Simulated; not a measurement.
# Ca3SiN: from a guess to a relaxed structure, part 2 of 3

Where does this trial cell of Ca3SiN go when cell and atoms are let free?

DFT PBE, scalar-relativistic, plane waves, PAW. The steps go on from the part before.

## Step 4: Rough relaxation on the coarse mesh

Contents of input.yaml:

```yaml
crystal:
  lattice:
    - [4.16165596, 0.0, 0.0]
    - [0.0, 4.16165596, 0.0]
    - [0.0, 0.0, 5.59080622]
  atoms:
    - { symbol: Ca, position: [0.5, 0.0, 0.19570892] }
    - { symbol: Ca, position: [0.0, 0.5, 0.19570892] }
    - { symbol: Ca, position: [0.0, 0.0, 0.54937422] }
    - { symbol: Si, position: [0.5, 0.5, 0.70144808] }
    - { symbol: "N", position: [0.0, 0.0, 0.96595985] }
basis:
  ecutwfc: 420
kpoints:
  mp_grid: { grid: [4, 4, 4] }
hamiltonian:
  xc: pbe
scf:
  occupations: { method: gaussian, width: 0.1 }
  lower_state_search: "off"
output:
  forces: true
  stress: true
  eigenvalues: true
relax:
  adjacent_minimum: "off"
  f_tol: 0.04
  max_steps: 70
  cell: { stress_tol: 0.4 }
```

The run is started by

```bash
> dft run input.yaml --threads 1 --pin off --max-ram 2560MiB --backend cpu --events-out ev --progress --plain --runs-dir out
```

What it wrote:

```text
Warning: RAYON_NUM_THREADS=1 ignored (pool sized by the plan → 1); use --threads N
Engine: dft, aarch64-unknown-linux-gnu
Pseudopotentials: kind: paw
Pseudopotential: Ca, paw, valence charge 10, recommended cutoff 420 eV (normal), Ca.paw
Pseudopotential: Si, paw, valence charge 4, recommended cutoff 420 eV (normal), Si.paw
Pseudopotential: N, paw, valence charge 5, recommended cutoff 420 eV (normal), N.paw
Functional definition: PBE
  parameter kappa = 0.804
  parameter beta = 0.06672455060314922
  exchange = pbe_x(kappa = kappa, mu = beta*pi^2/3)
  correlation = pbe_c(beta = beta)
Crystal: 5 atoms, lattice volume = 96.829 Å³
Basis set: ecut = 420 eV, 1867 PW (Γ), exchange–correlation on 60×60×80 points (8 copies of the dense FFT grid, shifted against one another)
Bands: 25, of which v1, the nominal top of the filled ones, is band 20 counted from 1 (19 counted from 0)
Symmetry: 8 space group operations
Space group: P4mm (ITA 99), of the structure as read, at distance tolerance 4.6e-5 Å
k-points: 18 of 64 (time reversal used)
Non-local potential: Ca, projectors of the file, l = 0: 3, l = 1: 2, l = 2: 2
Non-local potential: Si, projectors of the file, l = 0: 2, l = 1: 2, l = 2: 2
Non-local potential: N, projectors of the file, l = 0: 2, l = 1: 2, l = 2: 1
PAW form: soft (Blöchl's): semilocal exchange-correlation on the pseudo side does not see the compensation charge
PAW one-centre angular grid: Ca, 110 points (default); XC on 64 Gauss nodes
PAW one-centre angular grid: Si, 110 points (default); XC on 64 Gauss nodes
PAW one-centre angular grid: N, 110 points (default); XC on 64 Gauss nodes
Initial density: superposition of atomic densities (neutral atoms: chi_scale 0, normalization atom), corrected by the library's trained network
Initial wavefunctions: pseudopotential atomic-orbital guess
Functional: x = pbe(κ = 0.804, μ = 0.2195149727645171), c = pbe(β = 0.06672455060314922)
SCF iter   1: F=—  HF=-6468.176375 eV  |F-HF|=—  |Δ(HF+E_count)|=         —  Δρ=6.94e-3  dr2=1.15e-1  ethr=1.77e-3  ⟨swp⟩=7.9  Hψ=2394  notcnv=0
preconditioner: auto → Kerker (q_TF=auto, 2.345 Å⁻¹)  [metal: Δε(μ)=0.030 eV  Ē_g=5.494 eV  σ=0.100 eV  W_gap=0.17  n_scr=20 (ndim 8)  ℏωp=14.6 eV  f_vac=0.000  D(μ)=4.12/eV (n_scr^D=36)]
SCF iter   2: F=—  HF=-6468.163818 eV  |F-HF|=—  |Δ(HF+E_count)|=   1.26e-2  Δρ=2.56e-3  dr2=1.78e-2  ethr=2.94e-4  ⟨swp⟩=1.3  Hψ=600  notcnv=0  defer=1
SCF iter   3: F=—  HF=-6468.161259 eV  |F-HF|=—  |Δ(HF+E_count)|=   2.56e-3  Δρ=9.31e-4  dr2=2.81e-3  ethr=4.55e-5  ⟨swp⟩=2.0  Hψ=489  notcnv=0  defer=1
SCF iter   4: F=—  HF=-6468.160762 eV  |F-HF|=—  |Δ(HF+E_count)|=   4.97e-4  Δρ=2.65e-4  dr2=9.23e-5  ethr=7.21e-6  ⟨swp⟩=2.0  Hψ=532  notcnv=0  defer=1
SCF iter   5: F=—  HF=-6468.160749 eV  |F-HF|=—  |Δ(HF+E_count)|=   1.29e-5  Δρ=5.20e-5  dr2=3.49e-6  ethr=2.37e-7  ⟨swp⟩=2.2  Hψ=605  notcnv=0  defer=1
SCF iter   6: F=—  HF=-6468.160749 eV  |F-HF|=—  |Δ(HF+E_count)|=   5.64e-7  Δρ=1.70e-5  dr2=2.80e-7  ethr=8.96e-9  ⟨swp⟩=2.1  Hψ=729  notcnv=0  defer=1
SCF iter   7: F=-6468.160749 eV  HF=-6468.160749 eV  |F-HF|=7.28e-11  |Δ(HF+E_count)|=   6.54e-8  Δρ=4.74e-6  dr2=3.58e-8  ethr=2.56e-10  ⟨swp⟩=8.4  Hψ=2132  notcnv=0
SCF 1 converged in 7 iterations: F = -6468.160749 eV  dr2 = 3.58e-8
relax step   1: F+E_penalty+E_count = -6468.16074920 eV  Δ(F+E_penalty+E_count) = +0.000e0 eV  max|allowed force component| = 4.740e0 eV/Å  Δτ_max = 0.0000 Å  P = +6.804 GPa  Ω = 96.829 Å³  (7 SCF iters, dr2 threshold 1.00e-7 eV, accepted)
Crystal: 5 atoms, lattice volume = 100.007 Å³
Basis set: ecut = 420 eV, 1955 PW (Γ), exchange–correlation on 60×60×80 points (8 copies of the dense FFT grid, shifted against one another)
Initial density: handed on by an earlier stage of this run
Initial wavefunctions: those handed on with the density
SCF iter   1: F=—  HF=-6471.014619 eV  |F-HF|=—  |Δ(HF+E_count)|=         —  Δρ=3.37e-2  dr2=2.79e0  ethr=3.10e-3  ⟨swp⟩=7.6  Hψ=2219  notcnv=0
preconditioner: auto → Kerker (q_TF=auto, 2.332 Å⁻¹)  [metal: Δε(μ)=0.039 eV  Ē_g=6.165 eV  σ=0.100 eV  W_gap=0.21  n_scr=20 (ndim 8)  ℏωp=14.4 eV  f_vac=0.000  D(μ)=1.99/eV (n_scr^D=14)]
SCF iter   2: F=—  HF=-6470.628275 eV  |F-HF|=—  |Δ(HF+E_count)|=   3.86e-1  Δρ=1.60e-2  dr2=4.64e-1  ethr=3.10e-3  ⟨swp⟩=2.1  Hψ=798  notcnv=0  defer=21
SCF iter   3: F=—  HF=-6470.556580 eV  |F-HF|=—  |Δ(HF+E_count)|=   7.17e-2  Δρ=7.89e-3  dr2=1.95e-1  ethr=1.19e-3  ⟨swp⟩=2.0  Hψ=516  notcnv=0  defer=22
SCF iter   4: F=—  HF=-6470.513817 eV  |F-HF|=—  |Δ(HF+E_count)|=   4.28e-2  Δρ=3.06e-3  dr2=2.89e-2  ethr=5.01e-4  ⟨swp⟩=2.1  Hψ=568  notcnv=0  defer=22
SCF iter   5: F=—  HF=-6470.506607 eV  |F-HF|=—  |Δ(HF+E_count)|=   7.21e-3  Δρ=6.92e-4  dr2=1.25e-3  ethr=7.42e-5  ⟨swp⟩=2.3  Hψ=591  notcnv=0  defer=22
SCF iter   6: F=—  HF=-6470.506395 eV  |F-HF|=—  |Δ(HF+E_count)|=   2.12e-4  Δρ=1.65e-4  dr2=9.23e-5  ethr=3.20e-6  ⟨swp⟩=2.0  Hψ=561  notcnv=0  defer=22
SCF iter   7: F=—  HF=-6470.506410 eV  |F-HF|=—  |Δ(HF+E_count)|=   1.54e-5  Δρ=3.33e-5  dr2=1.34e-6  ethr=2.37e-7  ⟨swp⟩=2.8  Hψ=739  notcnv=0  defer=22
SCF iter   8: F=-6470.506411 eV  HF=-6470.506411 eV  |F-HF|=2.78e-8  |Δ(HF+E_count)|=   6.78e-7  Δρ=8.04e-6  dr2=8.88e-8  ethr=1.28e-9  ⟨swp⟩=9.5  Hψ=2272  notcnv=0
SCF 2 converged in 8 iterations: F = -6470.506411 eV  dr2 = 8.88e-8
relax step   2: F+E_penalty+E_count = -6470.50641107 eV  Δ(F+E_penalty+E_count) = -2.346e0 eV  max|allowed force component| = 2.960e0 eV/Å  Δτ_max = 0.1950 Å  P = +5.989 GPa  Ω = 100.007 Å³  energy of the carried Pulay correction = -1.894e-3 eV  (8 SCF iters, dr2 threshold 5.00e-7 eV, accepted)
Crystal: 5 atoms, lattice volume = 104.166 Å³
Basis set: ecut = 420 eV, 2067 PW (Γ), exchange–correlation on 60×60×80 points (8 copies of the dense FFT grid, shifted against one another)
SCF iter   1: F=—  HF=-6472.541384 eV  |F-HF|=—  |Δ(HF+E_count)|=         —  Δρ=2.40e-2  dr2=1.32e0  ethr=3.10e-3  ⟨swp⟩=8.1  Hψ=2306  notcnv=0
preconditioner: auto → Resta (q_TF=auto, 2.316 Å⁻¹)  ε∞=6.1  [insulator: Δε(μ)=0.154 eV  Ē_g=6.258 eV  σ=0.100 eV  W_gap=0.70  n_scr=18 (ndim 8)  ℏωp=14.1 eV  f_vac=0.000  D(μ)=0.95/eV (n_scr^D=2)  ε∞_Penn≈6.1]
SCF iter   2: F=—  HF=-6472.325635 eV  |F-HF|=—  |Δ(HF+E_count)|=   2.16e-1  Δρ=1.49e-2  dr2=2.85e-1  ethr=3.10e-3  ⟨swp⟩=2.0  Hψ=799  notcnv=0  defer=20
preconditioner: auto → Kerker (q_TF=auto, 2.316 Å⁻¹)  [metal: Δε(μ)=0.031 eV  Ē_g=5.921 eV  σ=0.100 eV  W_gap=0.17  n_scr=18 (ndim 8)  ℏωp=14.1 eV  f_vac=0.000  D(μ)=2.47/eV (n_scr^D=18)]
SCF iter   3: F=—  HF=-6472.289293 eV  |F-HF|=—  |Δ(HF+E_count)|=   3.63e-2  Δρ=6.17e-3  dr2=8.03e-2  ethr=7.32e-4  ⟨swp⟩=2.0  Hψ=568  notcnv=0  defer=21
SCF iter   4: F=—  HF=-6472.270853 eV  |F-HF|=—  |Δ(HF+E_count)|=   1.84e-2  Δρ=1.56e-3  dr2=5.65e-3  ethr=2.06e-4  ⟨swp⟩=2.0  Hψ=585  notcnv=0  defer=21
SCF iter   5: F=—  HF=-6472.269644 eV  |F-HF|=—  |Δ(HF+E_count)|=   1.21e-3  Δρ=3.00e-4  dr2=2.16e-4  ethr=1.45e-5  ⟨swp⟩=2.0  Hψ=534  notcnv=0  defer=21
SCF iter   6: F=—  HF=-6472.269562 eV  |F-HF|=—  |Δ(HF+E_count)|=   8.18e-5  Δρ=8.37e-5  dr2=1.31e-5  ethr=5.55e-7  ⟨swp⟩=2.2  Hψ=606  notcnv=0  defer=21
SCF iter   7: F=—  HF=-6472.269563 eV  |F-HF|=—  |Δ(HF+E_count)|=   7.60e-7  Δρ=2.60e-5  dr2=9.14e-7  ethr=3.37e-8  ⟨swp⟩=2.0  Hψ=706  notcnv=0  defer=21
SCF iter   8: F=-6472.269563 eV  HF=-6472.269563 eV  |F-HF|=9.49e-9  |Δ(HF+E_count)|=   1.52e-8  Δρ=7.85e-6  dr2=9.00e-8  ethr=1.28e-9  ⟨swp⟩=9.4  Hψ=2183  notcnv=0
SCF 3 converged in 8 iterations: F = -6472.269563 eV  dr2 = 9.00e-8
relax step   3: F+E_penalty+E_count = -6472.26956303 eV  Δ(F+E_penalty+E_count) = -1.763e0 eV  max|allowed force component| = 1.790e0 eV/Å  Δτ_max = 0.1950 Å  P = +4.717 GPa  Ω = 104.166 Å³  energy of the carried Pulay correction = -4.282e-3 eV  (8 SCF iters, dr2 threshold 5.00e-7 eV, accepted)
[... 13 lines left out ...]
relax step   4: F+E_penalty+E_count = -6473.13380134 eV  Δ(F+E_penalty+E_count) = -8.642e-1 eV  max|allowed force component| = 1.225e0 eV/Å  Δτ_max = 0.1967 Å  P = +2.454 GPa  Ω = 108.253 Å³  energy of the carried Pulay correction = -6.535e-3 eV  (8 SCF iters, dr2 threshold 5.00e-7 eV, accepted)
[... 12 lines left out ...]
relax step   5: F+E_penalty+E_count = -6473.39618494 eV  Δ(F+E_penalty+E_count) = -2.624e-1 eV  max|allowed force component| = 1.007e0 eV/Å  Δτ_max = 0.1505 Å  P = +1.185 GPa  Ω = 108.883 Å³  energy of the carried Pulay correction = -6.874e-3 eV  (8 SCF iters, dr2 threshold 5.00e-7 eV, accepted)
[... 12 lines left out ...]
relax step   6: F+E_penalty+E_count = -6473.48162496 eV  Δ(F+E_penalty+E_count) = -8.544e-2 eV  max|allowed force component| = 6.598e-1 eV/Å  Δτ_max = 0.1002 Å  P = +0.336 GPa  Ω = 109.259 Å³  energy of the carried Pulay correction = -7.075e-3 eV  (7 SCF iters, dr2 threshold 5.00e-7 eV, accepted)
[... 11 lines left out ...]
relax step   7: F+E_penalty+E_count = -6473.52861306 eV  Δ(F+E_penalty+E_count) = -4.699e-2 eV  max|allowed force component| = 1.205e-2 eV/Å  Δτ_max = 0.1010 Å  P = +0.101 GPa  Ω = 109.304 Å³  energy of the carried Pulay correction = -7.099e-3 eV  (7 SCF iters, dr2 threshold 5.00e-7 eV, accepted)
[... 11 lines left out ...]
relax step   8: F+E_penalty+E_count = -6473.58548066 eV  Δ(F+E_penalty+E_count) = -5.687e-2 eV  max|allowed force component| = 1.198e-2 eV/Å  Δτ_max = 0.0000 Å  P = +0.659 GPa  Ω = 109.304 Å³  stress off target by 8.69e-1 GPa  SCF on the basis re-selected at this cell (its energy is not comparable with the rows above)  (6 SCF iters)
[... 12 lines left out ...]
relax step   9: F+E_penalty+E_count = -6473.58844848 eV  Δ(F+E_penalty+E_count) = -2.968e-3 eV  max|allowed force component| = 1.845e-3 eV/Å  Δτ_max = 0.0031 Å  P = -0.053 GPa  Ω = 110.615 Å³  energy of the carried Pulay correction = -7.550e-4 eV  (6 SCF iters, dr2 threshold 5.00e-7 eV, accepted)
Basis set: ecut = 420 eV, 2109 PW (Γ), exchange–correlation on 72×72×72 points (8 copies of the dense FFT grid, shifted against one another)
iter 1 solved again at ethr=5.68e-7 eV; its pass at ethr=3.10e-3 eV (dr2=2.22e-4 eV) is discarded
SCF iter   1: F=—  HF=-6473.589256 eV  |F-HF|=—  |Δ(HF+E_count)|=         —  Δρ=4.05e-5  dr2=3.40e-7  ethr=5.68e-7  ⟨swp⟩=2.9  Hψ=3388  notcnv=0
eigensolver tolerance schedule: the retry pair's looser diagonalisation over-reported the residual by 649.85 of it (diagonalisation noise at 0.14 of the residual, at the tolerance the schedule requests for it); recorded, not acted on — ethr = c·dr2/N_el stays at c = 1.0e-1
preconditioner: auto → Kerker (q_TF=auto, 2.293 Å⁻¹)  [metal: Δε(μ)=0.066 eV  Ē_g=6.097 eV  σ=0.100 eV  W_gap=0.33  n_scr=26 (ndim 8)  ℏωp=13.7 eV  f_vac=0.000  D(μ)=3.00/eV (n_scr^D=18)]
SCF iter   2: F=—  HF=-6473.589345 eV  |F-HF|=—  |Δ(HF+E_count)|=   8.94e-5  Δρ=2.03e-5  dr2=1.26e-7  ethr=8.73e-10  ⟨swp⟩=2.0  Hψ=797  notcnv=0
SCF iter   3: F=—  HF=-6473.589345 eV  |F-HF|=—  |Δ(HF+E_count)|=   2.32e-7  Δρ=9.28e-6  dr2=2.49e-8  ethr=3.24e-10  ⟨swp⟩=2.0  Hψ=553  notcnv=0
SCF iter   4: F=—  HF=-6473.589345 eV  |F-HF|=—  |Δ(HF+E_count)|=   5.99e-8  Δρ=1.30e-6  dr2=3.73e-9  ethr=6.38e-11  ⟨swp⟩=2.0  Hψ=569  notcnv=0
SCF iter   5: F=-6473.589345 eV  HF=-6473.589345 eV  |F-HF|=1.06e-10  |Δ(HF+E_count)|=  1.36e-10  Δρ=5.86e-7  dr2=5.02e-10  ethr=8.21e-12  ⟨swp⟩=4.2  Hψ=1362  notcnv=0
SCF 10 converged in 5 iterations: F = -6473.589345 eV  dr2 = 5.02e-10
relax step  10: F+E_penalty+E_count = -6473.58934524 eV  Δ(F+E_penalty+E_count) = -8.968e-4 eV  max|allowed force component| = 1.815e-3 eV/Å  Δτ_max = 0.0000 Å  P = -0.051 GPa  Ω = 110.615 Å³  stress off target by 7.45e-2 GPa  SCF on the basis re-selected at this cell (its energy is not comparable with the rows above)  (5 SCF iters)
basis re-selected at this cell: Δ(F+E_penalty+E_count) = -8.968e-4 eV, ΔP = +0.002 GPa vs the last step (what re-selecting the basis moved, of the pressure what is left beyond the Pulay correction that the steps carried, after the strain that the cell walked since its last selection, with what the two solves' SCF thresholds leave and, on support functions, any second-order correction that the steps lacked; it is no measure of the basis error at this ecutwfc). The dense FFT grid was sized anew with the basis: this SCF ran on 36×36×36 points, the steps before it on 32×32×36, so part of this shift can come from that change (see relax.cell in the input reference). This SCF's stress stands 7.45e-2 GPa from its target on what of the cell is left free (relax.cell.stress_tol is 4.00e-1 GPa) and its largest allowed force component is 1.82e-3 eV/Å (relax.f_tol is 4.00e-2 eV/Å): within both
SCF converged after 5 iterations
Free energy (F): -6473.589345 eV
Harris-Foulkes:  -6473.589345 eV  (|F-HF|=1.06e-10)
Internal energy: -6473.574337 eV  (E = F + TS)
E sigma→0 (E₀):  -6473.581841 eV
Entropy (-TS):   -0.015009 eV (-3.002 meV/atom)
Fermi energy:    6.758008 eV
--- Per-component energies (eV) ---
  E_band       = -395.453793
  E_kinetic    = 1004.338172
  E_local      = -2633.342355  (includes V_loc(G=0)·N_el)
  E_nonlocal   = 262.008844
  E_hartree    = 911.745035
  E_xc         = -527.726724
  E_vxc        = -637.677952  (∫ρ·V_xc dr)
  E_paw        = -3214.272154  (= ΣΔE_a)
  E_vpaw       = -214.270779  (= ΣTr[D̂ρ^β])
  E_aug_tail   = 0.000081  (compensation charges beyond the density's cutoff)
  E_ewald      = -2276.325237
  E_smearing   = -0.015009  (= −TS)
  E_closure    = -0.000000  (closes the sum)
  Σ components = -6473.589345   (vs F -6473.589345, Δ=0.00e0)
--- Forces (eV/Å), atoms counted from 1 ---
  atom   1  Ca    -0.00000000     0.00000000    -0.00120894
  atom   2  Ca    -0.00000000     0.00000000    -0.00120894
  atom   3  Ca     0.00000000     0.00000000     0.00181535
  atom   4  Si    -0.00000000     0.00000000    -0.00026896
  atom   5  N      0.00000000     0.00000000     0.00087166
  max |Σ_I F_I| component: 1.74e-7 eV/Å
--- Stress (GPa, compression-positive) ---
       -0.039803       0.000000       0.000000
        0.000000      -0.039803       0.000000
        0.000000       0.000000      -0.074544
  P = ⅓ Tr σ = -0.0514 GPa (-0.514 kbar)
--- Band table (eV; the first three rows and the last of 18) ---
  k-point 0: bands = ["-32.9974", "-32.9080", "-32.9057", "-14.2270", "-14.2270", "-14.2266", "-14.0453", "-14.0453", "-14.0437", "-13.7637", "-13.7617", "-13.7617", "-5.1405", "0.1695", "6.1494", "6.1531", "6.1531", "7.7876", "7.7894", "7.7894", "7.8948", "7.8959", "8.9665", "8.9665", "8.9681"]
  k-point 1: bands = ["-32.9856", "-32.9195", "-32.9056", "-14.1960", "-14.1960", "-14.1914", "-14.0574", "-14.0574", "-14.0482", "-13.8382", "-13.7814", "-13.7814", "-4.9569", "0.3625", "5.3431", "6.1317", "6.1317", "6.1401", "7.1437", "7.1437", "8.3275", "8.9906", "9.2077", "10.0894", "10.0894"]
  k-point 2: bands = ["-32.9661", "-32.9388", "-32.9055", "-14.1499", "-14.1499", "-14.1320", "-14.0835", "-14.0835", "-14.0527", "-13.9363", "-13.8022", "-13.8022", "-4.7636", "0.5861", "4.7699", "5.2088", "6.1284", "6.1284", "6.7618", "6.7618", "8.9531", "9.5955", "10.1292", "10.5856", "10.6830"]
  k-point 17: bands = ["-32.9382", "-32.9349", "-32.9349", "-14.4130", "-14.2551", "-14.2551", "-14.2543", "-13.9216", "-13.9216", "-13.9200", "-13.6703", "-13.6676", "-4.0579", "0.8820", "4.5415", "4.5420", "4.5420", "6.0668", "6.0668", "6.0683", "9.5014", "9.5014", "9.5051", "10.9419", "10.9419"]
--- Relaxed structure (8 steps of the walk, 8 accepted, 2 SCFs on fresh bases) ---
  F+E_penalty+E_count = -6473.58934524 eV   max|allowed force component| = 1.815e-3 eV/Å   (the final SCF, on the basis selected at the relaxed cell)
  cell:  # Å, volume = 110.6152 Å³
    - [4.799491597077523, 0.0, 1.114898446829159e-32]
    - [0.0, 4.799491597077523, 0.0]
    - [1.4977646473210152e-32, 0.0, 4.802023502452675]
  atoms:
    - { symbol: Ca, position: [0.5, 0.0, 0.12167079964677897] }
    - { symbol: Ca, position: [-1.547419660212574e-35, 0.5, 0.12167079964677897] }
    - { symbol: Ca, position: [-2.0524280203492345e-33, 0.0, 0.621602223888771] }
    - { symbol: Si, position: [0.5, 0.5, 0.6216581768297514] }
    - { symbol: N, position: [1.002207312642351e-34, 0.0, 1.12159798998792] }
```

It took 49 s on 1 thread of Arm Neoverse V1, shared host; peak memory 0.34 GiB.

The steps of the relaxation:

```csv
step,energy from step 1 (eV/cell),largest force component (eV/Å),pressure (GPa),volume (Å³)
1,0.0000,4.7396,6.80,96.83
2,-2.3457,2.9603,5.99,100.01
3,-4.1088,1.7902,4.72,104.17
4,-4.9731,1.2254,2.45,108.25
5,-5.2354,1.0071,1.19,108.88
6,-5.3209,0.6598,0.34,109.26
7,-5.3679,0.0120,0.10,109.30
8,-5.4247,0.0120,0.66,109.30
9,-5.4277,0.0018,-0.05,110.62
10,-5.4286,0.0018,-0.05,110.62
```

Step 1 is the start. Steps 8, 10 each repeat the geometry before them on a plane-wave basis chosen anew, so the energy can jump there without any move.

|  | before | after | change |
| --- | --- | --- | --- |
| a (Å) | 4.162 | 4.799 | +15.3 % |
| b (Å) | 4.162 | 4.799 | +15.3 % |
| c (Å) | 5.591 | 4.802 | -14.1 % |
| volume (Å³/atom) | 19.37 | 22.12 | +14.2 % |
| shortest distance (Å) | 2.329 | 2.400 | +3.0 % |
| space group (0.01 Å) | P4mm | Pm-3m | changed |

[end of part 2 of 3]
